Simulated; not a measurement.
# ZnAg: response to strain

Aim: deform ZnAg (equal xx and yy strain of -2 %) and compute stress, forces and field gradients with LAPW, PAW and all-electron datasets made for the crystal.

Computed with an electronic-structure code (DFT LDA, scalar-relativistic, unless a step's input says otherwise).

### 1 The starting structure

The structure is cubic, space group Pm-3m (No. 221). Conventional cell: a = 3.156 Å, b = 3.156 Å, c = 3.156 Å, α = 90.00°, β = 90.00°, γ = 90.00°. Around Zn (site symmetry m-3m) lie 8 Ag at 2.73 Å. Ag (site symmetry m-3m) is surrounded by 8 Zn at 2.73 Å.

As a file:

```
Zn Ag
1.0
     3.15600    0.00000    0.00000
     0.00000    3.15600    0.00000
     0.00000    0.00000    3.15600
Zn Ag
1 1
Cartesian
  1.5780 1.5780 1.5780
  0.0000 0.0000 0.0000
```

Atoms are numbered in the order of the input: Zn1, Ag2.

### 2 The deformed structure

Space group Pm-3m before, P4/mmm after.

### 3 LAPW, all electrons

File input.yaml:

```yaml
crystal:
  lattice:
    - [3.09288, 0.0, 0.0]
    - [0.0, 3.09288, 0.0]
    - [0.0, 0.0, 3.156]
  atoms:
    - { symbol: Zn, position: [0.5, 0.5, 0.5] }
    - { symbol: Ag, position: [0.0, 0.0, 0.0] }
kpoints:
  mp_grid: { grid: [12, 12, 12] }
  band_path:
    path:
      - [0.0, 0.0, 0.0]
      - [0.0, 0.5, 0.0]
      - [0.5, 0.5, 0.0]
      - [0.0, 0.0, 0.0]
      - [0.0, 0.0, 0.5]
      - [0.0, 0.5, 0.5]
      - [0.5, 0.5, 0.5]
      - [0.0, 0.0, 0.5]
      - [0.0, 0.5, 0.0]
    npoints: 5
scf:
  occupations: { method: fermi_dirac, width: 0.03 }
hamiltonian:
  xc: lda
  pseudopotentials: { kind: all_electron, lapw: { basis_error: 0.00025 } }
output:
  forces: true
  stress: true
  eigenvalues: true
```

The run is started by

```
> dft run input.yaml --threads 1 --pin off --max-ram 3072MiB --backend cpu --events-out ev --progress --plain --runs-dir out
```

Standard output, cut to the lines that bear on the results:

```text
LAPW: plane waves up to 9.039 Å⁻¹, error target 2.5e-4 eV per atom; small_component_spin mean_spin; Zn in spheres of 1.327 Å, 20 of its electrons in bands, Dirac shells []; Ag in spheres of 1.370 Å, 29 of its electrons in bands, Dirac shells []
[...]
Pseudopotentials: kind: all_electron
Pseudopotential: Zn, LAPW, valence charge 20, Koelling and Harmon's equation, gaussian nucleus
Pseudopotential: Ag, LAPW, valence charge 29, Koelling and Harmon's equation, gaussian nucleus
Functional definition: SPW92
[...]
Crystal: 2 atoms, lattice volume = 30.190 Å³
Basis set: ecut = 311.3032217444675 eV, 373 PW (Γ), exchange–correlation at level 2
Bands: 30, of which v1, the nominal top of the filled ones, is band 25 counted from 1 (24 counted from 0)
Symmetry: 16 space group operations
Space group: P4/mmm (ITA 123), of the structure as read, at distance tolerance 3.1e-5 Å
k-points: 196 of 1728
[...]
SCF iter   1: F=—  HF=-193325.068263 eV  |F-HF|=—  |Δ(HF+E_count)|=         —  Δρ=2.72e-2  dr2=1.61e-1  ethr=3.27e-4  ⟨swp⟩=2.9  Hψ=37794  notcnv=0
[...]
the basis was enlarged: its passes take 339.4 KiB over the memory plan, 1 of 1 planned eigensolver slots
[...]
SCF iter   9: F=-193324.527368 eV  HF=-193324.527368 eV  |F-HF|=1.19e-8  |Δ(HF+E_count)|=   8.95e-8  Δρ=8.48e-6  dr2=3.61e-8  ethr=7.36e-10  ⟨swp⟩=2.0  Hψ=16623  notcnv=0
[...]
NSCF: frozen V_eff on 41 k-points
SCF converged after 9 iterations
Free energy (F): -193324.527368 eV
[...]
E sigma→0 (E₀):  -193324.526484 eV
Entropy (-TS):   -0.001768 eV (-0.884 meV/atom)
Fermi energy:    17.633857 eV
[...]
--- Forces (eV/Å), atoms counted from 1 ---
  atom   1  Zn    -0.00000000     0.00000000     0.00000000
  atom   2  Ag    -0.00000000     0.00000000     0.00000000
[...]
--- Stress (GPa, compression-positive) ---
       -3.829052      -0.000000      -0.000000
       -0.000000      -3.829052      -0.000000
       -0.000000      -0.000000      -4.756600
  P = ⅓ Tr σ = -4.1382 GPa (-41.382 kbar)
--- Band table (eV; the first three rows and the last of 196) ---
[...]
```

Run time: 32 s. Hardware: 1 thread of Intel Xeon 6975P-C (Granite Rapids), shared host; peak memory 0.86 GiB.

This run gives: pressure -4.14 GPa; no gap.

### 4 Frozen-core PAW

File input.yaml:

```yaml
crystal:
  lattice:
    - [3.09288, 0.0, 0.0]
    - [0.0, 3.09288, 0.0]
    - [0.0, 0.0, 3.156]
  atoms:
    - { symbol: Zn, position: [0.5, 0.5, 0.5] }
    - { symbol: Ag, position: [0.0, 0.0, 0.0] }
kpoints:
  mp_grid: { grid: [12, 12, 12] }
scf:
  occupations: { method: fermi_dirac, width: 0.03 }
hamiltonian:
  xc: lda
  pseudopotentials: { kind: paw }
output:
  forces: true
  stress: true
  eigenvalues: true
  efg: { contact_densities: true }
  write_density: true
  write_potential: true
  elf: true
  volumetric_format: npy
```

The run is started by

```
> dft run input.yaml --threads 1 --pin off --max-ram 3072MiB --backend cpu --events-out ev --progress --plain --runs-dir out
```

Standard output, cut to the lines that bear on the results:

```text
Ag: output.efg is read without spin–orbit coupling, which moves field gradients at and beside such atoms by some per cent and up to a factor of two; PAW files take it under magnetization.noncollinear and magnetization.spin_orbit
[...]
Pseudopotentials: kind: paw
Pseudopotential: Zn, paw, valence charge 12, recommended cutoff 420 eV (normal)
Pseudopotential: Ag, paw, valence charge 19, recommended cutoff 420 eV (normal)
[... 1 set-up line as earlier in the session ...]
[...]
Crystal: 2 atoms, lattice volume = 30.190 Å³
Basis set: ecut = 420 eV, 603 PW (Γ)
Bands: 20, of which v1, the nominal top of the filled ones, is band 16 counted from 1 (15 counted from 0)
[... 2 set-up lines as earlier in the session ...]
k-points: 196 of 1728
[...]
  atom   1  Zn     0.00000000    -0.00000000    -0.00000000
  atom   2  Ag    -0.00000000     0.00000000     0.00000000
[...]
--- Stress (GPa, compression-positive) ---
       -3.831116      -0.000000      -0.000000
       -0.000000      -3.831116      -0.000000
       -0.000000      -0.000000      -4.762570
  P = ⅓ Tr σ = -4.1416 GPa (-41.416 kbar)
--- PAW observables at the nuclei: V_zz in 10²¹ V/m², potentials from the cell's mean, atoms counted from 1 ---
  atom   1  Zn V_zz =    +0.147317   η = 0.0000   by run symmetry: allowed
            electrostatic potential = -3950.586787 V   contact ρ = 165749.391354 e/Å³
  atom   2  Ag V_zz =    +0.886580   η = 0.0000   by run symmetry: allowed
            electrostatic potential = -7481.419429 V   contact ρ = 944562.265926 e/Å³
--- Band table (eV; the first three rows and the last of 196) ---
  k-point 0: bands = ["-77.1104", "-40.6380", "-40.6269", "-40.6269", "5.6251", "7.3363", "7.3401", "7.9825", "7.9825", "8.0157", "9.8448", "9.9067", "11.0841", "11.0841", "11.1127", "20.3917", "21.0030", "21.0030", "25.9345", "26.8649"]
[...]
```

It took 5.2 s on 1 thread of Intel Xeon 6975P-C (Granite Rapids), shared host; peak memory 0.46 GiB.

This run gives: pressure -4.14 GPa; no gap; Vzz Zn1 0.15 (η = 0.00), Ag2 0.89 (η = 0.00) (10²¹ V/m²).

Density in a lattice plane of the grid's cell (edges 3.09 and 3.16 Å, at 0.000 of the third edge), which holds Ag.

Ten even steps from ' ' (0.13 e/Å³) to '@' (21.16 e/Å³):
```
%%%%**++--::                          ::--++**%%
****++--::..                          ..::--++**
====--::..                              ..::--==
::::....                                  ....::
                                                
                                                
                                                
                                                
                                                
                                                
                                                
                                                
                                                
                                                
                                                
::::....                                  ....::
====--::..                              ..::--==
****++--::..                          ..::--++**
%%%%**++--::                          ::--++**%%
@@@@##++--::..                      ..::--++##@@
```
Columns run along the first of these edges and rows up along the second, over one cell in 24 and 20 even steps from the bottom left corner. Atoms in the plane (fractional): Ag at (0.00, 0.00).

ELF in the same plane.

Ten even steps from '0' (0.18) to '9' (0.87):
```
988754320000000002345788
877654210000000001245677
665543210000000001234556
544332100000000000123344
333211000000000000011233
111100000001110000000111
000000000111111100000000
000000001111111110000000
000000011111111111000000
000000011111111111000000
000000011111111111000000
000000001111111110000000
000000000111111100000000
111100000001110000000111
333211000000000000011233
544332100000000000123344
665543210000000001234556
877654210000000001245677
988754320000000002345788
998765321000000012356789
```
Columns run along the first of these edges and rows up along the second, over one cell in 24 and 20 even steps from the bottom left corner. Atoms in the plane (fractional): Ag at (0.00, 0.00).

Both are smooth fields of the valence electrons: close to the nuclei they are not physical.

### 5 Datasets made for this crystal

Edit input.yaml of step 4 so:

```diff
@@ -14,3 +14,3 @@
   xc: lda
-  pseudopotentials: { kind: paw }
+  pseudopotentials: { kind: all_electron, datasets: crystal }
 output:
@@ -20,5 +20 @@
   efg: { contact_densities: true }
-  write_density: true
-  write_potential: true
-  elf: true
-  volumetric_format: npy
```

The run is started by

```
> dft run input.yaml --threads 1 --pin off --max-ram 3072MiB --backend cpu --events-out ev --progress --plain --runs-dir out
```

Standard output, cut to the lines that bear on the results:

```text
[...]
Ag: output.efg is read without spin–orbit coupling, which moves field gradients at and beside such atoms by some per cent and up to a factor of two; PAW files take it under magnetization.noncollinear and magnetization.spin_orbit
[...]
[... 1 set-up line as earlier in the session ...]
Pseudopotential: Zn, paw, valence charge 20, recommended cutoff 280 eV (normal), Koelling and Harmon's equation, gaussian nucleus
Pseudopotential: Ag, paw, valence charge 19, recommended cutoff 280 eV (normal), Koelling and Harmon's equation, gaussian nucleus
[... 1 set-up line as earlier in the session ...]
[...]
Crystal: 2 atoms, lattice volume = 30.190 Å³
Basis set: ecut = 280 eV, 321 PW (Γ)
Bands: 16, of which v1, the nominal top of the filled ones, is band 12 counted from 1 (11 counted from 0)
[... 2 set-up lines as earlier in the session ...]
[...]
  atom   1  Zn    -0.00000000    -0.00000000    -0.00000000
  atom   2  Ag    -0.00000000     0.00000000     0.00000000
[...]
--- Stress (GPa, compression-positive) ---
       -3.830201      -0.000000      -0.000000
       -0.000000      -3.830201      -0.000000
       -0.000000      -0.000000      -4.757752
  P = ⅓ Tr σ = -4.1394 GPa (-41.394 kbar)
  It holds what live shells' own plane waves past their cutoff add
--- PAW observables at the nuclei: V_zz in 10²¹ V/m², potentials from the cell's mean, atoms counted from 1 ---
  atom   1  Zn V_zz =    +0.146353   η = 0.0000   by run symmetry: allowed
            electrostatic potential = -3947.195447 V   contact ρ = 165817.956594 e/Å³
  atom   2  Ag V_zz =    +0.895236   η = 0.0000   by run symmetry: allowed
            electrostatic potential = -7477.320607 V   contact ρ = 944543.255250 e/Å³
--- Band table (eV; the first three rows and the last of 196) ---
  k-point 0: bands = ["7.8723", "9.5895", "9.5932", "10.2385", "10.2385", "10.2718", "12.0930", "12.1553", "13.3333", "13.3333", "13.3616", "22.6363", "23.2475", "23.2475"]
[...]
```

Wall time 31 s (1 thread of Intel Xeon 6975P-C (Granite Rapids), shared host); peak memory 0.74 GiB.

In short: pressure -4.14 GPa; no gap; Vzz Zn1 0.15 (η = 0.00), Ag2 0.90 (η = 0.00) (10²¹ V/m²).

### 6 Side by side

Stress (GPa, compression positive):

```csv
method,xx,yy,zz,yz,xz,xy
LAPW,-3.83,-3.83,-4.76,0.00,0.00,0.00
PAW,-3.83,-3.83,-4.76,0.00,0.00,0.00
crystal datasets,-3.83,-3.83,-4.76,0.00,0.00,0.00
```

| method | pressure (GPa) | Vzz Zn1 (10²¹ V/m²) | Vzz Ag2 (10²¹ V/m²) | SCF cycles, all passes |
| --- | --- | --- | --- | --- |
| LAPW | -4.14 | – | – | 9 |
| PAW | -4.14 | 0.15 | 0.89 | 7 |
| crystal datasets | -4.14 | 0.15 | 0.90 | 9 |

### 7 What came out

```
                                 quantity                                              value
                                 pressure  LAPW -4.14, PAW -4.14, crystal datasets -4.14 GPa
largest shear or deviatoric stress (LAPW)                                           0.62 GPa
```

In words: The largest part of the stress beyond the pressure is 0.62 GPa in size, in the zz component; the atoms are carried along and not relaxed. No run of the undeformed cell stands beside it, so the pressure holds what the given cell had before the change. PAW: stress within 0.01 GPa of LAPW. Crystal datasets: stress within 0.01 GPa of LAPW.
